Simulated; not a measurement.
**GeH₃− (triplet): inputs that go wrong at distance Ge1–H4 = 4.562 Å**

2 inputs are run for GeH₃− (triplet) as typed; the log has to tell whether the result can be used and what must change.

Method: the settings change from run to run; program: unnamed code, Gaussian basis.

24 further runs of the same task are left out: 8 for a known fault of the program, 1 for a mislabelled method, 13 that didn't finish, 2 set aside as unsound or not needed.

### Step 1. The system

The geometry derives from a PBE0/def2-TZVPD stationary point (not a proven minimum). One bond is set to the value named and the two fragments are kept rigid. No spin-orbit coupling is included. The filled d shell of Ge may be among the frozen orbitals whatever the setting's name suggests; the logs give the count.

4 atoms, charge -1, spin multiplicity 3.

Atoms are counted from 1 here; the program's logs count them from 0.

Bond lengths: Ge1–H2 1.687 Å, Ge1–H3 1.687 Å. Angles: H2–Ge1–H3 120.0°.

### Step 2. Try 1

File in.yaml:

```yaml
crystal:
  periodic: [false, false, false]
  atoms:
    - {symbol: Ge, position_ang: [0.018231, 0.033688, 0.000123]}
    - {symbol: H, position_ang: [1.704137, 0.080175, -0.006377]}
    - {symbol: H, position_ang: [-0.864947, 1.470467, 0.012023]}
    - {symbol: H, position_ang: [-2.153078, -3.978425, -0.014484]}
basis:
  gaussian: {orbitals: "6-31G*"}
total_charge: -1
magnetization: {spin_polarized: false, initial_magnetization: 2}
correlation: {active_space: {window: {electrons: 4, orbitals: 4}, states: [{multiplicity: 3, weights: [1, 1, 1, 1, 1, 1, 1, 1, 1, 1, 1, 1, 1, 1, 1, 1, 1, 1, 1, 1, 1, 1, 1, 1, 1, 1, 1, 1, 1, 1]}]}}
scf: {lower_state_search: light}
```

Run with:

```console
$ dft run in.yaml --threads 1 --pin off --events-out ev --progress --plain --max-ram 2393MiB
```

Output:

```text
Functional definition: HF
  name "HF"
  cite "Fock, Z. Phys. 61, 126 (1930) doi:10.1007/BF01340294"
  parent pbe
  exchange = exact_x
  correlation = 0
673 factors; integrals over basis functions are off by at most 1.1e-7 eV
mean field evaluation 1: about -56504.9613 eV, gradient 1.7e1 eV
mean field evaluation 2: about -56504.9673 eV, gradient 1.7e1 eV
mean field evaluation 4: about -56508.7215 eV, gradient 7.9e0 eV
mean field evaluation 8: about -56507.9549 eV, gradient 8.1e0 eV
mean field evaluation 16: about -56509.2329 eV, gradient 3.6e-6 eV
mean field evaluation 32: about -56509.2272 eV, gradient 7.2e-1 eV
mean field -56509.23285564 eV, -2076.6760041110 hartree, gradient 3.6e-6 eV, S^2 2.000000; 5 other end points of the search recorded, 0 dependent functions left out
reference -56509.23285564 eV, -2076.6760041110 hartree; 19, 17 occupied and 22, 24 virtual orbitals, 673 factors
Error: 30 states are sought, and the space of determinants holds 15 states of this symmetry and spin
```

Run time: 0.75 s. Hardware: 1 thread of Arm Neoverse V2, shared host.

Diagnosis: The run stopped with an error. The list of states asked for (weights, spin or count) can't be met. Cure: mend what the message names.

### Step 3. Try 2

File in.yaml:

```yaml
crystal:
  periodic: [false, false, false]
  atoms:
    - {symbol: Ge, position_ang: [1.754137, 0.380175, -0.006377]}
    - {symbol: H, position_ang: [1.704137, 0.080175, -0.006377]}
    - {symbol: H, position_ang: [-0.864947, 1.470467, 0.012023]}
    - {symbol: H, position_ang: [-2.153078, -3.978425, -0.014484]}
basis:
  gaussian: {orbitals: def2-SVPD, fitting: {mean_field: def2-universal-jkfit}}
total_charge: -1
magnetization: {spin_polarized: false, initial_magnetization: 2}
correlation: {method: ccsd, electrons: outside_noble_gas}
```

Same command.

Output:

```text
Functional definition: HF
  name "HF"
  cite "Fock, Z. Phys. 61, 126 (1930) doi:10.1007/BF01340294"
  parent pbe
  exchange = exact_x
  correlation = 0
320 factors; integrals over basis functions are off by at most 7.1e-1 eV
mean field evaluation 1: about -56222.9757 eV, gradient 2.7e1 eV
mean field evaluation 2: about -56205.5964 eV, gradient 3.9e1 eV
mean field evaluation 4: about -56229.0070 eV, gradient 9.4e0 eV
mean field evaluation 8: about -56229.7662 eV, gradient 2.5e0 eV
mean field evaluation 16: about -56229.8470 eV, gradient 4.9e-3 eV
mean field evaluation 32: about -56228.3727 eV, gradient 1.1e1 eV
mean field evaluation 64: about -56228.7917 eV, gradient 2.0e-4 eV
mean field evaluation 96: about -56226.3841 eV, gradient 5.5e0 eV
mean field evaluation 128: about -56219.6382 eV, gradient 1.2e1 eV
mean field evaluation 160: about -56227.4673 eV, gradient 6.2e-1 eV
mean field evaluation 192: about -56219.4390 eV, gradient 1.3e1 eV
mean field evaluation 224: about -56226.2996 eV, gradient 1.3e0 eV
mean field evaluation 256: about -56226.2594 eV, gradient 4.7e0 eV
mean field evaluation 288: about -56226.1162 eV, gradient 1.5e1 eV
mean field evaluation 320: about -56225.2591 eV, gradient 5.3e0 eV
mean field evaluation 352: about -56227.2807 eV, gradient 6.6e-1 eV
mean field evaluation 384: about -56226.8959 eV, gradient 8.0e-1 eV
mean field evaluation 416: about -56226.9377 eV, gradient 1.6e-1 eV
mean field evaluation 448: about -56225.6457 eV, gradient 1.1e-1 eV
mean field evaluation 480: about -56222.8101 eV, gradient 5.3e0 eV
mean field evaluation 512: about -56223.0600 eV, gradient 7.4e-2 eV
mean field evaluation 544: about -56222.9882 eV, gradient 4.0e0 eV
mean field evaluation 576: about -56229.1842 eV, gradient 2.8e0 eV
mean field evaluation 608: about -56225.5564 eV, gradient 1.3e1 eV
mean field evaluation 640: about -56228.8053 eV, gradient 2.3e-4 eV
mean field -56229.84700939 eV, -2066.4087636359 hartree, gradient 3.4e-6 eV, S^2 2.000000; 17 other end points of the search recorded, 0 dependent functions left out
mean field evaluation 672: about -56227.5938 eV, gradient 7.1e-1 eV
mean field evaluation 704: about -56223.6126 eV, gradient 2.0e1 eV
mean field evaluation 736: about -56229.4182 eV, gradient 3.4e-2 eV
mean field evaluation 768: about -56230.5216 eV, gradient 1.1e0 eV
mean field evaluation 800: about -56229.6164 eV, gradient 1.4e0 eV
mean field evaluation 832: about -56230.6537 eV, gradient 1.1e-1 eV
determinant -56229.84700939 eV, -2066.4087636359 hartree, with singles and doubles -56233.69010294 eV, -2066.5499947187 hartree
determinant -56228.81538139 eV, -2066.3708520061 hartree, with singles and doubles -56232.11137771 eV, -2066.4919776367 hartree
determinant -56228.80533009 eV, -2066.3704826278 hartree, with singles and doubles -56232.24307550 eV, -2066.4968174412 hartree
determinant -56228.79169527 eV, -2066.3699815572 hartree, with singles and doubles -56232.32522060 eV, -2066.4998362181 hartree
determinant -56227.61349314 eV, -2066.3266834276 hartree, with singles and doubles -56230.87269851 eV, -2066.4464570159 hartree
determinant -56227.49362907 eV, -2066.3222785044 hartree, with singles and doubles -56232.04646372 eV, -2066.4895920917 hartree
determinant -56227.46065615 eV, -2066.3210667719 hartree, with singles and doubles -56231.95211331 eV, -2066.4861247782 hartree
determinant -56227.28080586 eV, -2066.3144573956 hartree, with singles and doubles -56230.87212278 eV, -2066.4464358582 hartree
determinant -56229.84700939 eV, -2066.4087636359 hartree, with singles and doubles -56233.66365216 eV, -2066.5490226705 hartree
determinant -56228.81538139 eV, -2066.3708520061 hartree, with singles and doubles -56232.10034033 eV, -2066.4915720207 hartree
determinant -56228.80533009 eV, -2066.3704826278 hartree, with singles and doubles -56232.23396437 eV, -2066.4964826135 hartree
determinant -56228.79169527 eV, -2066.3699815572 hartree, with singles and doubles -56232.32538029 eV, -2066.4998420865 hartree
determinant -56227.61349314 eV, -2066.3266834276 hartree, with singles and doubles -56230.84250786 eV, -2066.4453475298 hartree
determinant -56227.49362907 eV, -2066.3222785044 hartree, with singles and doubles -56231.94558812 eV, -2066.4858849816 hartree
determinant -56229.25815116 eV, -2066.3871234951 hartree, with singles and doubles -56233.65164316 eV, -2066.5485813480 hartree
determinant -56229.25815116 eV, -2066.3871234951 hartree, with singles and doubles -56233.65583734 eV, -2066.5487354811 hartree
determinant -56229.84700939 eV, -2066.4087636359 hartree, with singles and doubles -56233.66823801 eV, -2066.5491911975 hartree
unrestricted determinant -56230.65510567 eV, -2066.4384606264 hartree, S^2 2.8176
14 core orbitals not correlated: weight in the atoms' cores, before any rotation towards them, 0.990 or more for the frozen orbitals, at most 0.002 for the correlated occupied ones
reference -56229.84700939 eV, -2066.4087636359 hartree; 5, 3 occupied and 43, 45 virtual orbitals, 320 factors
second order -2.83774835 eV of doubles, -0.05859780 eV of singles
cycle   1  -3.82122742 eV  change    1.2e-6 eV  update   4.4e-6
Total energy: -56233.66823681 eV, -2066.5491911533 hartree
```

Run time: 17 s. Hardware: 1 thread of Arm Neoverse V2, shared host.

Diagnosis: The run converged, which proves nothing about the input. One atom lies on top of another. The shortest distance is 0.30 Å, against 1.69 Å in the geometry of step 1. Its energy belongs to another geometry. To mend it, restore its position.

### Step 4. How the runs ended

| try | level | ended | cause | time |
| --- | --- | --- | --- | --- |
| 1 | CASSCF(4,4)/6-31G* | stopped by an error | the list of states asked for (weights, spin or count) can't be met | 0.75 s |
| 2 | CCSD on ROHF/def2-SVPD | converged | one atom lies on top of another | 17 s |

1 stopped by an error, 1 converged. The input that converges on a wrong geometry or spin is the dangerous one: no error points at it, so geometry and ⟨S²⟩ have to be checked.
